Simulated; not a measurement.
# H4CN2O: from the listed structure to its properties, part 2 of 3

This session takes H4CN2O and sets out to relax cell and atoms and see whether it has a gap, which orbitals make up the states near it and how charge is shared.

DFT r2SCAN+D3(BJ), scalar-relativistic, plane waves, PAW. The steps go on from the part before.

**3. Relaxing cell and atoms**

Contents of input.yaml:

```yaml
crystal:
  lattice:
    - [5.578, 0.0, 0.0]
    - [0.0, 5.578, 0.0]
    - [0.0, 0.0, 4.686]
  atoms:
    - { symbol: H, position: [0.2557, 0.7557, 0.2841] }
    - { symbol: H, position: [0.7557, 0.7443, 0.7159] }
    - { symbol: H, position: [0.7443, 0.2443, 0.2841] }
    - { symbol: H, position: [0.2443, 0.2557, 0.7159] }
    - { symbol: H, position: [0.1431, 0.6431, 0.9652] }
    - { symbol: H, position: [0.6431, 0.8569, 0.0348] }
    - { symbol: H, position: [0.8569, 0.3569, 0.9652] }
    - { symbol: H, position: [0.3569, 0.1431, 0.0348] }
    - { symbol: C, position: [0.0, 0.5, 0.32797] }
    - { symbol: C, position: [0.5, 0.0, 0.67203] }
    - { symbol: "N", position: [0.14499, 0.64499, 0.1784] }
    - { symbol: "N", position: [0.64499, 0.85501, 0.8216] }
    - { symbol: "N", position: [0.85501, 0.35501, 0.1784] }
    - { symbol: "N", position: [0.35501, 0.14499, 0.8216] }
    - { symbol: O, position: [0.0, 0.5, 0.59634] }
    - { symbol: O, position: [0.5, 0.0, 0.40366] }
basis:
  ecutwfc: 500
kpoints:
  mp_grid: { grid: [4, 4, 6] }
hamiltonian:
  xc: r2scan
  dispersion: d3bj
scf:
  occupations: { method: gaussian, width: 0.02 }
output:
  forces: true
  stress: true
  eigenvalues: true
relax:
  adjacent_minimum: "off"
  f_tol: 0.005
  max_steps: 80
  cell: { stress_tol: 0.05 }
```

Command:

```
> dft run input.yaml --threads 8 --pin off --max-ram 22528MiB --backend cpu --events-out ev --progress --plain --runs-dir out
```

The log of the run:

```text
Warning: the engine holds no damping parameters fitted to this dispersion correction and functional, so the run takes those fitted to r2scan beside the three-body term, which d3bj leaves out (hamiltonian.dispersion, under Limitations)
Warning: RAYON_NUM_THREADS=8 ignored (pool sized by the plan → 8); use --threads N
Engine: dft, x86_64-unknown-linux-gnu
Pseudopotentials: kind: paw
Pseudopotential: H, paw, valence charge 1, recommended cutoff 500 eV (meta_gga), H.paw
Pseudopotential: C, paw, valence charge 4, recommended cutoff 500 eV (meta_gga), C.paw
Pseudopotential: N, paw, valence charge 5, recommended cutoff 500 eV (meta_gga), N.paw
Pseudopotential: O, paw, valence charge 6, recommended cutoff 500 eV (meta_gga), O.paw
Functional definition: r2SCAN
  parameter k0 = 0.174
  parameter k1 = 0.065
  parameter a1 = 4.9479
  exchange = r2scan_x(k0 = k0, k1 = k1, a1 = a1)
  correlation = r2scan_c
Crystal: 16 atoms, lattice volume = 145.801 Å³
Basis set: ecut = 500 eV, 3717 PW (Γ), exchange–correlation on 180×180×144 points (64 copies of the dense FFT grid, shifted against one another)
Bands: 40, of which v1, the nominal top of the filled ones, is band 24 counted from 1 (23 counted from 0)
Symmetry: 8 space group operations
Space group: P-421m (ITA 113), of the structure as read, at distance tolerance 5.3e-5 Å
k-points: 24 of 96 (time reversal used)
Non-local potential: H, projectors of the file, l = 0: 2, l = 1: 1
Non-local potential: C, projectors of the file, l = 0: 2, l = 1: 2, l = 2: 1
Non-local potential: N, projectors of the file, l = 0: 2, l = 1: 2, l = 2: 1
Non-local potential: O, projectors of the file, l = 0: 2, l = 1: 2, l = 2: 1
PAW form: soft (Blöchl's): semilocal exchange-correlation on the pseudo side does not see the compensation charge
PAW frozen core: C, regenerated for the run's functional (the file was generated under x = pbe(κ = 0.804, μ = 0.2195149727645171), c = pbe(β = 0.06672455060314922))
PAW frozen core: N, regenerated for the run's functional (the file was generated under x = pbe(κ = 0.804, μ = 0.2195149727645171), c = pbe(β = 0.06672455060314922))
PAW frozen core: O, regenerated for the run's functional (the file was generated under x = pbe(κ = 0.804, μ = 0.2195149727645171), c = pbe(β = 0.06672455060314922))
PAW one-centre angular grid: H, 302 points (default); XC on 160 Gauss nodes
PAW one-centre angular grid: C, 302 points (default); XC on 239 of its mesh's 2573 points in the sphere
PAW one-centre angular grid: N, 302 points (default); XC on 160 Gauss nodes
PAW one-centre angular grid: O, 302 points (default); XC on 160 Gauss nodes
Initial density: superposition of atomic densities (neutral atoms: chi_scale 0, normalization atom), corrected by the library's trained network
Initial wavefunctions: pseudopotential atomic-orbital guess
Functional: x = r2scan, c = r2scan; τ floored in thin density (d = 2e-4 eV/Å³)
SCF iter   1: F=—  HF=-3311.515312 eV  |F-HF|=—  |Δ(HF+E_count)|=         —  Δρ=9.48e-3  dr2=1.14e-1  dr2_τ=1.57e0  ethr=1.77e-3  ⟨swp⟩=6.0  Hψ=4596  notcnv=0  defer=35
preconditioner: auto → Resta (q_TF=auto, 2.267 Å⁻¹)  ε∞=2.3  [insulator: Δε(μ)=5.505 eV  Ē_g=18.613 eV  σ=0.020 eV  W_gap=1.00  n_scr=30 (ndim 8)  ℏωp=21.3 eV  f_vac=0.190  D(μ)=0.00/eV (n_scr^D=0)  ε∞_Penn≈2.3]
SCF iter   2: F=—  HF=-3311.318911 eV  |F-HF|=—  |Δ(HF+E_count)|=   1.96e-1  Δρ=4.66e-3  dr2=1.05e-2  dr2_τ=4.35e-3  ethr=2.39e-4  ⟨swp⟩=2.5  Hψ=1894  notcnv=0  defer=251
SCF iter   3: F=—  HF=-3311.313036 eV  |F-HF|=—  |Δ(HF+E_count)|=   5.88e-3  Δρ=1.95e-3  dr2=2.39e-3  dr2_τ=2.55e-4  ethr=2.19e-5  ⟨swp⟩=2.6  Hψ=1297  notcnv=0  defer=251
SCF iter   4: F=—  HF=-3311.312815 eV  |F-HF|=—  |Δ(HF+E_count)|=   2.21e-4  Δρ=4.00e-4  dr2=1.26e-4  dr2_τ=2.79e-5  ethr=4.97e-6  ⟨swp⟩=3.0  Hψ=1408  notcnv=0  defer=251
SCF iter   5: F=—  HF=-3311.312832 eV  |F-HF|=—  |Δ(HF+E_count)|=   1.74e-5  Δρ=8.81e-5  dr2=7.24e-6  dr2_τ=1.52e-6  ethr=2.62e-7  ⟨swp⟩=2.6  Hψ=1392  notcnv=0  defer=251
SCF iter   6: F=—  HF=-3311.312825 eV  |F-HF|=—  |Δ(HF+E_count)|=   6.77e-6  Δρ=3.35e-5  dr2=1.35e-6  dr2_τ=2.47e-7  ethr=1.51e-8  ⟨swp⟩=2.0  Hψ=1241  notcnv=0  defer=251
SCF iter   7: F=-3311.312826 eV  HF=-3311.312826 eV  |F-HF|=6.01e-8  |Δ(HF+E_count)|=   8.65e-7  Δρ=6.10e-6  dr2=4.74e-8  dr2_τ=3.26e-9  ethr=2.08e-10  ⟨swp⟩=10.7  Hψ=5850  notcnv=0
SCF 1 converged in 7 iterations: F = -3311.312826 eV  dr2 = 4.74e-8
relax step   1: F+E_penalty+E_count = -3311.31282621 eV  Δ(F+E_penalty+E_count) = +0.000e0 eV  max|allowed force component| = 5.235e-1 eV/Å  Δτ_max = 0.0000 Å  P = +1.209 GPa  Ω = 145.801 Å³  (7 SCF iters, dr2 threshold 1.00e-7 eV, accepted)
Crystal: 16 atoms, lattice volume = 141.719 Å³
Basis set: ecut = 500 eV, 3581 PW (Γ), exchange–correlation on 180×180×144 points (64 copies of the dense FFT grid, shifted against one another)
Initial density: handed on by an earlier stage of this run
Initial wavefunctions: those handed on with the density
iter 1 solved again at ethr=1.86e-4 eV; its pass at ethr=3.10e-3 eV (dr2=8.92e-2 eV) is discarded
SCF iter   1: F=—  HF=-3311.295295 eV  |F-HF|=—  |Δ(HF+E_count)|=         —  Δρ=1.29e-2  dr2=9.20e-2  dr2_τ=2.08e-1  ethr=1.86e-4  ⟨swp⟩=2.6  Hψ=5209  notcnv=0
preconditioner: auto → Resta (q_TF=auto, 2.278 Å⁻¹)  ε∞=2.3  [insulator: Δε(μ)=5.612 eV  Ē_g=18.714 eV  σ=0.020 eV  W_gap=1.00  n_scr=30 (ndim 8)  ℏωp=21.6 eV  f_vac=0.171  D(μ)=0.00/eV (n_scr^D=0)  ε∞_Penn≈2.3]
SCF iter   2: F=—  HF=-3311.339502 eV  |F-HF|=—  |Δ(HF+E_count)|=   4.42e-2  Δρ=6.55e-3  dr2=2.19e-2  dr2_τ=1.85e-3  ethr=1.86e-4  ⟨swp⟩=3.8  Hψ=1943  notcnv=0
SCF iter   3: F=—  HF=-3311.342506 eV  |F-HF|=—  |Δ(HF+E_count)|=   3.00e-3  Δρ=6.76e-4  dr2=3.69e-4  dr2_τ=1.18e-4  ethr=4.57e-5  ⟨swp⟩=3.2  Hψ=1838  notcnv=0
SCF iter   4: F=—  HF=-3311.342697 eV  |F-HF|=—  |Δ(HF+E_count)|=   1.91e-4  Δρ=3.46e-4  dr2=1.17e-4  dr2_τ=2.00e-5  ethr=7.69e-7  ⟨swp⟩=2.0  Hψ=1747  notcnv=0
SCF iter   5: F=—  HF=-3311.342694 eV  |F-HF|=—  |Δ(HF+E_count)|=   3.16e-6  Δρ=8.47e-5  dr2=7.97e-6  dr2_τ=1.32e-6  ethr=2.44e-7  ⟨swp⟩=2.0  Hψ=1500  notcnv=0
SCF iter   6: F=-3311.342700 eV  HF=-3311.342700 eV  |F-HF|=2.75e-7  |Δ(HF+E_count)|=   6.33e-6  Δρ=2.63e-5  dr2=1.02e-6  dr2_τ=1.47e-7  ethr=3.33e-9  ⟨swp⟩=8.5  Hψ=4950  notcnv=0
SCF 2 converged in 6 iterations: F = -3311.342700 eV  dr2 = 1.02e-6
relax step   2: F+E_penalty+E_count = -3311.34270011 eV  Δ(F+E_penalty+E_count) = -2.987e-2 eV  max|allowed force component| = 2.276e-1 eV/Å  Δτ_max = 0.0574 Å  P = +0.404 GPa  Ω = 141.719 Å³  energy of the carried Pulay correction = +2.374e-3 eV  (6 SCF iters, dr2 threshold 1.60e-6 eV, accepted)
Crystal: 16 atoms, lattice volume = 140.652 Å³
Basis set: ecut = 500 eV, 3573 PW (Γ), exchange–correlation on 180×180×144 points (64 copies of the dense FFT grid, shifted against one another)
iter 1 solved again at ethr=2.04e-5 eV; its pass at ethr=3.10e-3 eV (dr2=9.79e-3 eV) is discarded
SCF iter   1: F=—  HF=-3311.342046 eV  |F-HF|=—  |Δ(HF+E_count)|=         —  Δρ=4.55e-3  dr2=1.06e-2  dr2_τ=3.67e-2  ethr=2.04e-5  ⟨swp⟩=3.8  Hψ=4874  notcnv=0
preconditioner: auto → Resta (q_TF=auto, 2.281 Å⁻¹)  ε∞=2.3  [insulator: Δε(μ)=5.617 eV  Ē_g=18.710 eV  σ=0.020 eV  W_gap=1.00  n_scr=26 (ndim 8)  ℏωp=21.7 eV  f_vac=0.174  D(μ)=0.00/eV (n_scr^D=0)  ε∞_Penn≈2.3]
SCF iter   2: F=—  HF=-3311.347671 eV  |F-HF|=—  |Δ(HF+E_count)|=   5.62e-3  Δρ=2.30e-3  dr2=2.61e-3  dr2_τ=2.13e-4  ethr=2.04e-5  ⟨swp⟩=2.3  Hψ=1692  notcnv=0
SCF iter   3: F=—  HF=-3311.348056 eV  |F-HF|=—  |Δ(HF+E_count)|=   3.85e-4  Δρ=5.50e-4  dr2=3.04e-4  dr2_τ=5.77e-5  ethr=5.43e-6  ⟨swp⟩=2.1  Hψ=1726  notcnv=0
SCF iter   4: F=—  HF=-3311.347985 eV  |F-HF|=—  |Δ(HF+E_count)|=   7.06e-5  Δρ=1.28e-4  dr2=1.35e-5  dr2_τ=1.76e-6  ethr=6.33e-7  ⟨swp⟩=2.0  Hψ=1499  notcnv=0
SCF iter   5: F=—  HF=-3311.347994 eV  |F-HF|=—  |Δ(HF+E_count)|=   9.27e-6  Δρ=3.82e-5  dr2=1.83e-6  dr2_τ=4.05e-7  ethr=3.33e-9  ⟨swp⟩=8.7  Hψ=5196  notcnv=0
SCF iter   6: F=-3311.347995 eV  HF=-3311.347995 eV  |F-HF|=4.56e-8  |Δ(HF+E_count)|=   5.77e-7  Δρ=1.12e-5  dr2=1.71e-7  dr2_τ=2.26e-8  ethr=3.33e-9  ⟨swp⟩=5.2  Hψ=3712  notcnv=0
SCF 3 converged in 6 iterations: F = -3311.347995 eV  dr2 = 1.71e-7
relax step   3: F+E_penalty+E_count = -3311.34799511 eV  Δ(F+E_penalty+E_count) = -5.295e-3 eV  max|allowed force component| = 1.963e-1 eV/Å  Δτ_max = 0.0186 Å  P = -0.046 GPa  Ω = 140.652 Å³  energy of the carried Pulay correction = +3.006e-3 eV  (6 SCF iters, dr2 threshold 1.60e-6 eV, accepted)
[... 8 lines left out ...]
relax step   4: F+E_penalty+E_count = -3311.34903662 eV  Δ(F+E_penalty+E_count) = -1.042e-3 eV  max|allowed force component| = 6.630e-2 eV/Å  Δτ_max = 0.0064 Å  P = -0.140 GPa  Ω = 140.238 Å³  energy of the carried Pulay correction = +3.252e-3 eV  (4 SCF iters, dr2 threshold 1.60e-6 eV, accepted)
[... 10 lines left out ...]
relax step   5: F+E_penalty+E_count = -3311.34942432 eV  Δ(F+E_penalty+E_count) = -3.877e-4 eV  max|allowed force component| = 7.149e-3 eV/Å  Δτ_max = 0.0044 Å  P = +0.003 GPa  Ω = 139.940 Å³  energy of the carried Pulay correction = +3.430e-3 eV  (5 SCF iters, dr2 threshold 2.75e-7 eV, accepted)
[... 10 lines left out ...]
relax step   6: F+E_penalty+E_count = -3311.34937033 eV  Δ(F+E_penalty+E_count) = +5.399e-5 eV  max|allowed force component| = 7.261e-3 eV/Å  Δτ_max = 0.0015 Å  P = -0.000 GPa  Ω = 140.056 Å³  energy of the carried Pulay correction = +3.360e-3 eV  (6 SCF iters, dr2 threshold 3.19e-9 eV, accepted)
[... 9 lines left out ...]
relax step   7: F+E_penalty+E_count = -3311.34937275 eV  Δ(F+E_penalty+E_count) = -2.428e-6 eV  max|allowed force component| = 4.221e-4 eV/Å  Δτ_max = 0.0006 Å  P = -0.002 GPa  Ω = 140.057 Å³  energy of the carried Pulay correction = +3.360e-3 eV  (5 SCF iters, dr2 threshold 3.29e-9 eV, accepted)
Basis set: ecut = 500 eV, 3561 PW (Γ), exchange–correlation on 160×160×144 points (64 copies of the dense FFT grid, shifted against one another)
Initial wavefunctions: pseudopotential atomic-orbital guess (no wavefunctions were taken with the density)
iter 1 solved again at ethr=2.78e-7 eV; its pass at ethr=3.10e-3 eV (dr2=1.33e-4 eV) is discarded
SCF iter   1: F=—  HF=-3311.346072 eV  |F-HF|=—  |Δ(HF+E_count)|=         —  Δρ=1.04e-4  dr2=1.34e-6  dr2_τ=5.04e-6  ethr=2.78e-7  ⟨swp⟩=4.2  Hψ=7739  notcnv=0
preconditioner: auto → Resta (q_TF=auto, 2.282 Å⁻¹)  ε∞=2.3  [insulator: Δε(μ)=5.630 eV  Ē_g=18.711 eV  σ=0.020 eV  W_gap=1.00  n_scr=26 (ndim 8)  ℏωp=21.7 eV  f_vac=0.174  D(μ)=0.00/eV (n_scr^D=0)  ε∞_Penn≈2.3]
SCF iter   2: F=—  HF=-3311.346080 eV  |F-HF|=—  |Δ(HF+E_count)|=   7.93e-6  Δρ=5.40e-5  dr2=3.63e-7  dr2_τ=5.69e-7  ethr=2.78e-9  ⟨swp⟩=2.3  Hψ=1564  notcnv=0
SCF iter   3: F=—  HF=-3311.346082 eV  |F-HF|=—  |Δ(HF+E_count)|=   1.85e-6  Δρ=5.77e-6  dr2=2.86e-8  dr2_τ=6.83e-9  ethr=7.56e-10  ⟨swp⟩=2.0  Hψ=1536  notcnv=0
SCF iter   4: F=—  HF=-3311.346082 eV  |F-HF|=—  |Δ(HF+E_count)|=   2.69e-9  Δρ=9.93e-7  dr2=5.91e-10  dr2_τ=2.13e-10  ethr=5.95e-11  ⟨swp⟩=2.0  Hψ=1502  notcnv=0
SCF iter   5: F=-3311.346082 eV  HF=-3311.346082 eV  |F-HF|=1.55e-11  |Δ(HF+E_count)|=  9.16e-10  Δρ=4.66e-7  dr2=1.44e-10  dr2_τ=4.18e-11  ethr=1.00e-12  ⟨swp⟩=6.5  Hψ=3738  notcnv=0
SCF 8 converged in 5 iterations: F = -3311.346082 eV  dr2 = 1.44e-10
relax step   8: F+E_penalty+E_count = -3311.34608167 eV  Δ(F+E_penalty+E_count) = +3.291e-3 eV  max|allowed force component| = 9.600e-4 eV/Å  Δτ_max = 0.0000 Å  P = -0.002 GPa  Ω = 140.057 Å³  stress off target by 5.52e-3 GPa  SCF on the basis re-selected at this cell (its energy is not comparable with the rows above)  (5 SCF iters)
basis re-selected at this cell: Δ(F+E_penalty+E_count) = +3.291e-3 eV, ΔP = +0.000 GPa vs the last step (what re-selecting the basis moved, of the pressure what is left beyond the Pulay correction that the steps carried, after the strain that the cell walked since its last selection, with what the two solves' SCF thresholds leave and, on support functions, any second-order correction that the steps lacked; it is no measure of the basis error at this ecutwfc). The dense FFT grid was sized anew with the basis: this SCF ran on 40×40×36 points, the steps before it on 45×45×36, so part of this shift can come from that change (see relax.cell in the input reference). This SCF's stress stands 5.52e-3 GPa from its target on what of the cell is left free (relax.cell.stress_tol is 5.00e-2 GPa) and its largest allowed force component is 9.60e-4 eV/Å (relax.f_tol is 5.00e-3 eV/Å): within both
SCF converged after 5 iterations
Free energy (F): -3311.346082 eV
Harris-Foulkes:  -3311.346082 eV  (|F-HF|=1.55e-11)
Internal energy: -3311.346082 eV  (E = F + TS)
E sigma→0 (E₀):  -3311.346082 eV
Fermi energy:    2.888727 eV
--- Per-component energies (eV) ---
  E_band       = -395.335429
  E_kinetic    = 1179.669285
  E_local      = -3196.309216  (includes V_loc(G=0)·N_el)
  E_nonlocal   = 344.658461
  E_hartree    = 1092.512851
  E_xc         = -547.192436
  E_vxc        = -780.591369  (∫ρ·V_xc dr)
  E_paw        = -1046.150015  (= ΣΔE_a)
  E_vpaw       = -177.413690  (= ΣTr[D̂ρ^β])
  E_aug_tail   = -0.001574  (compensation charges beyond the density's cutoff)
  E_vtau       = 49.627076  (kinetic-family band-sum trace: ∫τ·v_τ [+ j·A + Jᵃ·Aᵃ] dr)
  E_ewald      = -1137.809681
  E_disp       = -0.492070  (pairwise vdW)
  E_core_change = -0.231688  (= ΣΔE_core)
  E_smearing   = -0.000000  (= −TS)
  E_closure    = 0.000000  (closes the sum)
  Σ components = -3311.346082   (vs F -3311.346082, Δ=0.00e0)
--- Forces (eV/Å), atoms counted from 1 ---
  atom   1  H     -0.00006054    -0.00006054     0.00022004
  atom   2  H     -0.00006054     0.00006054    -0.00022004
  atom   3  H      0.00006054     0.00006054     0.00022004
  atom   4  H      0.00006054    -0.00006054    -0.00022004
  atom   5  H     -0.00008224    -0.00008224    -0.00096000
  atom   6  H     -0.00008224     0.00008224     0.00096000
  atom   7  H      0.00008224     0.00008224    -0.00096000
  atom   8  H      0.00008224    -0.00008224     0.00096000
  atom   9  C      0.00000000    -0.00000000     0.00001926
  atom  10  C      0.00000000    -0.00000000    -0.00001926
  atom  11  N     -0.00042521    -0.00042521     0.00060407
  atom  12  N     -0.00042521     0.00042521    -0.00060407
  atom  13  N      0.00042521     0.00042521     0.00060407
  atom  14  N      0.00042521    -0.00042521    -0.00060407
  atom  15  O      0.00000000     0.00000000     0.00007451
  atom  16  O      0.00000000     0.00000000    -0.00007451
  max |Σ_I F_I| component: 7.81e-18 eV/Å
--- Stress (GPa, compression-positive) ---
       -0.005525      -0.000000       0.000000
       -0.000000      -0.005525       0.000000
        0.000000       0.000000       0.005025
  P = ⅓ Tr σ = -0.0020 GPa (-0.020 kbar)
--- Band table (eV; the first three rows and the last of 24) ---
  k-point 0: bands = ["-21.5846", "-21.3646", "-17.8656", "-17.8252", "-16.7361", "-16.7361", "-10.2499", "-9.5142", "-8.6797", "-7.6769", "-7.6769", "-7.6446", "-6.2048", "-6.2048", "-4.5356", "-4.5356", "-4.2382", "-3.7366", "-1.1824", "-1.1824", "-1.1293", "-0.6148", "-0.6148", "0.0735", "5.7040", "6.5849", "6.5849", "8.6169", "9.7732", "10.4346", "10.4589", "10.4589", "11.4636", "11.6871", "12.0926", "12.4824", "13.3446", "13.3446", "13.3958", "13.6141"]
  k-point 1: bands = ["-21.5519", "-21.3453", "-18.0392", "-17.7998", "-16.7287", "-16.7287", "-10.1308", "-9.4732", "-8.4474", "-7.7586", "-7.7586", "-7.5322", "-6.1845", "-6.1845", "-4.5375", "-4.5375", "-4.5172", "-4.0490", "-1.0823", "-1.0623", "-1.0623", "-0.6223", "-0.6223", "0.0293", "5.9707", "6.6817", "6.6817", "8.7881", "9.7109", "9.9751", "10.3559", "10.3559", "10.5664", "11.7701", "12.4702", "12.5218", "12.9929", "12.9929", "13.2554", "13.8409"]
  k-point 2: bands = ["-21.4814", "-21.3069", "-18.2691", "-17.8650", "-16.7137", "-16.7137", "-9.8876", "-9.4355", "-7.9165", "-7.9165", "-7.8089", "-7.2167", "-6.1267", "-6.1267", "-5.1600", "-4.7975", "-4.5689", "-4.5689", "-0.9735", "-0.8910", "-0.8910", "-0.5510", "-0.5510", "-0.0742", "6.5646", "6.8696", "6.8696", "8.4721", "9.5684", "9.5725", "10.1967", "10.1967", "10.3697", "11.7600", "11.9556", "12.4970", "12.4970", "12.8462", "13.7473", "13.7473"]
  k-point 23: bands = ["-21.3652", "-21.3652", "-18.1346", "-18.1346", "-16.7257", "-16.7257", "-9.5715", "-9.5715", "-8.0354", "-8.0354", "-7.1507", "-7.1507", "-6.1323", "-6.1323", "-5.4199", "-5.4199", "-4.6027", "-4.6027", "-0.9462", "-0.9462", "-0.4988", "-0.4988", "-0.1826", "-0.1826", "6.7652", "6.7652", "8.8508", "8.8508", "9.0096", "9.0096", "9.8188", "9.8188", "10.1359", "10.1359", "12.5878", "12.5878", "12.7955", "12.7955", "14.0034", "14.0034"]
--- Relaxed structure (7 steps of the walk, 7 accepted, 1 SCFs on fresh bases) ---
  F+E_penalty+E_count = -3311.34608167 eV   max|allowed force component| = 9.600e-4 eV/Å   (the final SCF, on the basis selected at the relaxed cell)
  cell:  # Å, volume = 140.0570 Å³
    - [5.483271684918958, -1.0205537868316716e-34, 0.0]
    - [0.0, 5.483271684918958, 6.285973480766326e-32]
    - [0.0, 5.280758646624417e-32, 4.65827777668184]
  atoms:
    - { symbol: H, position: [0.261960964493506, 0.7619609644935056, 0.27945585429077724] }
    - { symbol: H, position: [0.7619609644935056, 0.7380390355064941, 0.7205441457092226] }
    - { symbol: H, position: [0.7380390355064941, 0.23803903550649397, 0.27945585429077724] }
    - { symbol: H, position: [0.23803903550649397, 0.261960964493506, 0.7205441457092226] }
    - { symbol: H, position: [0.14635523792647323, 0.6463552379264732, 0.9566646220669861] }
    - { symbol: H, position: [0.6463552379264732, 0.8536447620735267, 0.043335377933013806] }
    - { symbol: H, position: [0.8536447620735267, 0.3536447620735268, 0.9566646220669861] }
    - { symbol: H, position: [0.3536447620735268, 0.14635523792647323, 0.043335377933013806] }
    - { symbol: C, position: [7.410399395125473e-20, 0.5, 0.3229581268387264] }
    - { symbol: C, position: [0.5, 1.5185244662142476e-20, 0.6770418731612737] }
    - { symbol: N, position: [0.1479064603914257, 0.6479064603914256, 0.17362239374566887] }
    - { symbol: N, position: [0.6479064603914256, 0.8520935396085741, 0.8263776062543313] }
    - { symbol: N, position: [0.8520935396085741, 0.35209353960857426, 0.17362239374566887] }
    - { symbol: N, position: [0.35209353960857426, 0.1479064603914257, 0.8263776062543313] }
    - { symbol: O, position: [7.410399395125656e-20, 0.5, 0.5941604069568801] }
    - { symbol: O, position: [0.5, 1.518524466214145e-20, 0.40583959304312] }
```

Wall time 30 s (8 threads of Intel Xeon Platinum 8259CL at 2.50GHz (Skylake/Cascade Lake), shared host); peak memory 1 GiB.

Relaxation path:

| step | E - E(step 1) (eV/cell) | largest force component (eV/Å) | pressure (GPa) | volume (Å³) |
| --- | --- | --- | --- | --- |
| 1 | 0.0000 | 0.5235 | 1.21 | 145.80 |
| 2 | -0.0299 | 0.2276 | 0.40 | 141.72 |
| 3 | -0.0352 | 0.1963 | -0.05 | 140.65 |
| 4 | -0.0362 | 0.0663 | -0.14 | 140.24 |
| 5 | -0.0366 | 0.0071 | 0.00 | 139.94 |
| 6 | -0.0365 | 0.0073 | 0.00 | 140.06 |
| 7 | -0.0365 | 0.0004 | 0.00 | 140.06 |
| 8 | -0.0333 | 0.0010 | 0.00 | 140.06 |

Step 1 is the start. Step 8 repeats the geometry before it on a plane-wave basis chosen anew for that cell, so its energy need not be comparable with the rows above.

|  | before | after | change |
| --- | --- | --- | --- |
| a (Å) | 5.578 | 5.483 | -1.7 % |
| b (Å) | 5.578 | 5.483 | -1.7 % |
| c (Å) | 4.686 | 4.658 | -0.6 % |
| volume (Å³/atom) | 9.11 | 8.75 | -3.9 % |
| shortest distance (Å) | 0.999 | 1.011 | +1.2 % |
| space group (0.01 Å) | P-42_1m | P-42_1m | same |

Forces and stress were held to the start's 8 operations: a distortion of lower symmetry was not tested.

[end of part 2 of 3]
